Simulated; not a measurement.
# BGeH₉Si₂: a spread of methods and bases, part 2 of 2

Gaussian basis; the settings change from run to run.

**8. B97M-V/aug-pcseg-2**

Set apart from the defaults: unrestricted orbitals, coordinates scaled by 0.96.

The input, in.yaml:

```yaml
crystal:
  periodic: [false, false, false]
  atoms:
    - {symbol: B, position_ang: [-1.810093, 1.190570, -0.362630]}
    - {symbol: Si, position_ang: [-1.541288, -0.694063, -0.345638]}
    - {symbol: Ge, position_ang: [0.744635, -0.799529, -0.644040]}
    - {symbol: Si, position_ang: [1.835012, 0.293416, 1.038363]}
    - {symbol: H, position_ang: [-1.679792, 1.808397, 0.595946]}
    - {symbol: H, position_ang: [-1.988418, 1.754244, -1.346097]}
    - {symbol: H, position_ang: [-1.817337, -1.340301, 0.898737]}
    - {symbol: H, position_ang: [-2.161006, -1.424253, -1.405760]}
    - {symbol: H, position_ang: [1.108615, -0.200145, -1.946111]}
    - {symbol: H, position_ang: [1.151228, -2.221788, -0.676656]}
    - {symbol: H, position_ang: [1.428787, -0.236439, 2.299792]}
    - {symbol: H, position_ang: [3.250285, 0.156289, 0.913029]}
    - {symbol: H, position_ang: [1.499049, 1.680483, 0.995275]}
basis:
  gaussian: {orbitals: aug-pcseg-2}
magnetization: {spin_polarized: true, initial_magnetization: 0}
hamiltonian: {xc: {name: B97M-V}}
output: {forces: true}
```

Started as:

```console
$ dft run in.yaml --threads 4 --pin off --events-out ev --progress --plain --max-ram 10444MiB
```

What it wrote, cut to the lines that bear on the results:

```text
Functional definition: B97M-V
  name "B97M-V"
  cite "Mardirossian & Head-Gordon, J. Chem. Phys. 142, 074111 (2015) doi:10.1063/1.4907719"
  cite "Becke, J. Chem. Phys. 107, 8554 (1997) doi:10.1063/1.475007"
  cite "Vydrov & Van Voorhis, J. Chem. Phys. 133, 244103 (2010) doi:10.1063/1.3521275"
  # Of w^i u^j: cxij and so on, Table III.
[...]
  gx(w, u) = cx00 + cx01*u + cx02*u^2 + (cx10 + cx11*u)*w
  gss(w, u) = css00 + css02*u^2 + css10*w + (css32*w^3 + css42*w^4)*u^2
  gos(w, u) = cos00 + cos01*u + cos03*u^3 + cos10*w + cos32*w^3*u^2
[...]
      + integral(e_c_pw_mod_opposite_spin*gos(b97_w_opposite, b97_u_opposite)) + vv10(b, c)
1850 factors; their error is unknown
[...]
mean field -73082.23488070 eV, -2685.7225949479 hartree, gradient 4.3e-5 eV, S^2 0.000000; 0 other end points of the search recorded, 0 dependent functions left out
[...]
Atom 3 at     1.835012     0.293416     1.038363 Å, force     0.073087     0.010211     0.026696 eV/Å
Atom 4 at    -1.679792     1.808397     0.595946 Å, force     0.137709     0.634227     0.900497 eV/Å
Atom 5 at    -1.988418     1.754244    -1.346097 Å, force    -0.153221     0.584097    -0.929904 eV/Å
Atom 6 at    -1.817337    -1.340301     0.898737 Å, force    -0.190796    -0.525161     0.956022 eV/Å
Atom 7 at    -2.161006    -1.424253    -1.405760 Å, force    -0.467022    -0.590188    -0.813077 eV/Å
Atom 8 at     1.108615    -0.200145    -1.946111 Å, force     0.269463     0.434156    -0.971002 eV/Å
Atom 9 at     1.151228    -2.221788    -0.676656 Å, force     0.289299    -1.062803    -0.037701 eV/Å
Atom 10 at     1.428787    -0.236439     2.299792 Å, force    -0.298798    -0.388551     0.968791 eV/Å
Atom 11 at     3.250285     0.156289     0.913029 Å, force     1.079621    -0.090017    -0.071710 eV/Å
Atom 12 at     1.499049     1.680483     0.995275 Å, force    -0.247119     1.056706    -0.018873 eV/Å
Dipole moment:     0.001017    -0.018177    -0.009059 e Å
```

Run time: 63 s. Hardware: 4 threads of Arm Neoverse V1, shared host; peak memory 1.4 GiB.

Largest force 1.110 eV/Å, dipole 0.10 D, ⟨S²⟩ 0.000.

**9. B3LYP/aug-cc-pVDZ**

Set apart from the defaults: atoms shaken by 0.08 Å, D3(BJ) dispersion, the search for lower states set to full.

The input, in.yaml:

```yaml
crystal:
  periodic: [false, false, false]
  atoms:
    - {symbol: B, position_ang: [-1.950021, 1.286130, -0.377075]}
    - {symbol: Si, position_ang: [-1.672827, -0.690118, -0.367801]}
    - {symbol: Ge, position_ang: [0.803427, -0.693608, -0.640694]}
    - {symbol: Si, position_ang: [1.907432, 0.093355, 1.059270]}
    - {symbol: H, position_ang: [-1.633002, 1.955072, 0.499474]}
    - {symbol: H, position_ang: [-2.047133, 1.893369, -1.477558]}
    - {symbol: H, position_ang: [-1.899112, -1.309126, 0.862253]}
    - {symbol: H, position_ang: [-2.243397, -1.440039, -1.475932]}
    - {symbol: H, position_ang: [1.180482, -0.118914, -2.033109]}
    - {symbol: H, position_ang: [1.218161, -2.272158, -0.752999]}
    - {symbol: H, position_ang: [1.579211, -0.303426, 2.512676]}
    - {symbol: H, position_ang: [3.492766, 0.070013, 0.950163]}
    - {symbol: H, position_ang: [1.493478, 1.725297, 1.154386]}
basis:
  gaussian: {orbitals: aug-cc-pVDZ}
hamiltonian: {xc: {name: B3LYP}, dispersion: d3bj}
scf: {lower_state_search: full}
output: {forces: true}
```

Launched as before.

What it wrote, cut to the lines that bear on the results:

```text
Functional definition: B3LYP
  name "B3LYP"
  cite "Stephens, Devlin, Chabalowski & Frisch, J. Phys. Chem. 98, 11623 (1994) doi:10.1021/j100096a001"
  cite "Becke, Phys. Rev. A 38, 3098 (1988) doi:10.1103/PhysRevA.38.3098"
  cite "Lee, Yang & Parr, Phys. Rev. B 37, 785 (1988) doi:10.1103/PhysRevB.37.785"
  cite "Vosko, Wilk & Nusair, Can. J. Phys. 58, 1200 (1980) doi:10.1139/p80-159"
[...]
1947 factors; integrals over basis functions are off by at most 7.0e-4 eV
[...]
mean field -73096.06779358 eV, -2686.2309451199 hartree, gradient 4.7e-5 eV, S^2 0.000000; 0 other end points of the search recorded, 0 dependent functions left out
[...]
reference -73096.06823381 eV, -2686.2309612981 hartree; 37, 37 occupied and 157, 157 virtual orbitals, 1947 factors
Total energy: -73096.65583392 eV, -2686.2525552037 hartree
[...]
Atom 3 at     1.907432     0.093355     1.059270 Å, force     2.284841     3.796899     3.397318 eV/Å
Atom 4 at    -1.633002     1.955072     0.499474 Å, force     0.075553     0.704964     1.302457 eV/Å
Atom 5 at    -2.047133     1.893369    -1.477558 Å, force    -0.201931    -0.629792     0.963917 eV/Å
Atom 6 at    -1.899112    -1.309126     0.862253 Å, force    -0.361747    -1.065742     1.829747 eV/Å
Atom 7 at    -2.243397    -1.440039    -1.475932 Å, force    -0.254849    -0.422770    -0.519799 eV/Å
Atom 8 at     1.180482    -0.118914    -2.033109 Å, force     0.051649     0.128207     0.279251 eV/Å
Atom 9 at     1.218161    -2.272158    -0.752999 Å, force    -0.363541     0.949466     0.008841 eV/Å
Atom 10 at     1.579211    -0.303426     2.512676 Å, force    -0.020828    -0.272373    -0.873385 eV/Å
Atom 11 at     3.492766     0.070013     0.950163 Å, force    -1.301563    -0.101374    -0.057845 eV/Å
Atom 12 at     1.493478     1.725297     1.154386 Å, force     0.568340    -1.851812    -0.251089 eV/Å
Dipole moment:    -0.149526    -0.116362    -0.015571 e Å
```

Run time: 8 s. Hardware: 4 threads of Arm Neoverse V1, shared host; peak memory 0.71 GiB.

Largest force 5.584 eV/Å, dipole 0.91 D.

**10. PBE0/ANO-RCC-VTZP**

This run has charge +1, multiplicity 2.

The input, in.yaml:

```yaml
crystal:
  periodic: [false, false, false]
  atoms:
    - {symbol: B, position_ang: [-1.885513, 1.240177, -0.377740]}
    - {symbol: Si, position_ang: [-1.605508, -0.722982, -0.360040]}
    - {symbol: Ge, position_ang: [0.775662, -0.832843, -0.670875]}
    - {symbol: Si, position_ang: [1.911471, 0.305642, 1.081628]}
    - {symbol: H, position_ang: [-1.749783, 1.883747, 0.620777]}
    - {symbol: H, position_ang: [-2.071268, 1.827337, -1.402185]}
    - {symbol: H, position_ang: [-1.893060, -1.396146, 0.936184]}
    - {symbol: H, position_ang: [-2.251048, -1.483597, -1.464333]}
    - {symbol: H, position_ang: [1.154807, -0.208484, -2.027199]}
    - {symbol: H, position_ang: [1.199196, -2.314362, -0.704850]}
    - {symbol: H, position_ang: [1.488320, -0.246291, 2.395617]}
    - {symbol: H, position_ang: [3.385713, 0.162801, 0.951072]}
    - {symbol: H, position_ang: [1.561510, 1.750503, 1.036745]}
basis:
  gaussian: {orbitals: ANO-RCC-VTZP}
total_charge: 1
magnetization: {spin_polarized: true, initial_magnetization: 1}
hamiltonian: {xc: {name: PBE0}}
output: {forces: true}
```

The command is unchanged.

What it wrote, cut to the lines that bear on the results:

```text
Functional definition: PBE0
  name "PBE0"
  cite "Adamo & Barone, J. Chem. Phys. 110, 6158 (1999) doi:10.1063/1.478522"
  cite "Perdew, Burke & Ernzerhof, Phys. Rev. Lett. 77, 3865 (1996) doi:10.1103/PhysRevLett.77.3865"
  parent pbe
[...]
2053 factors; their error is unknown
[...]
mean field -73699.03525234 eV, -2708.3895905230 hartree, gradient 2.8e-5 eV, S^2 0.762477; 4 other end points of the search recorded, 0 dependent functions left out
[...]
reference -73699.03529908 eV, -2708.3895922410 hartree; 37, 36 occupied and 230, 231 virtual orbitals, 2053 factors
Total energy: -73699.03529908 eV, -2708.3895922410 hartree
Relativity: scalar
Atom 0 at    -1.885513     1.240177    -0.377740 Å, force     0.559328     1.563043    -0.144875 eV/Å
Atom 1 at    -1.605508    -0.722982    -0.360040 Å, force    -1.750085    -0.894628     0.620876 eV/Å
[...]
Atom 3 at     1.911471     0.305642     1.081628 Å, force    -0.059251     0.974168     1.489768 eV/Å
Atom 4 at    -1.749783     1.883747     0.620777 Å, force    -0.111468    -0.355626     0.089743 eV/Å
Atom 5 at    -2.071268     1.827337    -1.402185 Å, force    -0.143782    -0.354674    -0.018250 eV/Å
Atom 6 at    -1.893060    -1.396146     0.936184 Å, force     0.147575     0.043945    -0.087391 eV/Å
Atom 7 at    -2.251048    -1.483597    -1.464333 Å, force     0.360096    -0.081603    -0.047912 eV/Å
Atom 8 at     1.154807    -0.208484    -2.027199 Å, force    -0.252901    -0.099459     0.145744 eV/Å
Atom 9 at     1.199196    -2.314362    -0.704850 Å, force    -0.462214     0.064856    -0.075080 eV/Å
Atom 10 at     1.488320    -0.246291     2.395617 Å, force    -0.103497    -0.117792    -0.206067 eV/Å
Atom 11 at     3.385713     0.162801     0.951072 Å, force    -0.051375    -0.330559    -0.503861 eV/Å
Atom 12 at     1.561510     1.750503     1.036745 Å, force    -0.102137    -0.139483    -0.193322 eV/Å
Dipole moment:    -0.377051     0.131153     0.038040 e Å
```

It took 36 s on 4 threads of Arm Neoverse V1, shared host; peak memory 1.6 GiB.

Largest force 2.258 eV/Å, ⟨S²⟩ 0.762.

**11. The runs in one table**

```csv
level,charge,multiplicity,geometry,functions,energy (eV),time
PBE-QIDH/def2-mTZVP,0,1,relaxed,126,-73064.924,7 s
BHLYP/aug-pcseg-2,0,1,relaxed,412,-73096.331,35 s
BLYP/cc-pVTZ-DK,0,1,relaxed,267,-73725.278,6 s
LC-wPBE/x2c-TZVPPall,0,1,relaxed,289,-73710.537,6 s
SPW92/pcseg-2,0,1,relaxed,267,-72938.772,15 s
PBEsol/def2-TZVP,0,3,relaxed,207,-72999.482,9 s
B97M-V/aug-pcseg-2,0,1,scaled,412,-73082.235,63 s
B3LYP/aug-cc-pVDZ,0,1,shaken,194,-73096.656,8 s
PBE0/ANO-RCC-VTZP,1,2,relaxed,267,-73699.035,36 s
```

**12. What came out**

The summary covers parts 1 to 2.

```
                                         quantity                     value
                                             runs                         9
                                         quickest      BLYP/cc-pVTZ-DK, 6 s
                                          slowest  B97M-V/aug-pcseg-2, 63 s
spread of total energies, same state and geometry                  786.5 eV
                  dipole, same state and geometry            0.28 to 0.31 D
```

**Reading.** B97M-V/aug-pcseg-2 took 10 times as long as BLYP/cc-pVTZ-DK. The jobs differ in tasks and options as well as level. The totals spread over 787 eV; they can't be compared across methods or bases. Some of these runs are scalar-relativistic and others not, which shifts the totals of all-electron atoms past neon by several eV an atom and more; core potentials, where a basis has them, take the core out of the total altogether. At the PBE0-D4/def2-TZVP geometry and in the same state, the sound runs without point charges leave forces up to 0.37 eV/Å (LC-wPBE/x2c-TZVPPall), against 5.6 eV/Å where the atoms were moved.
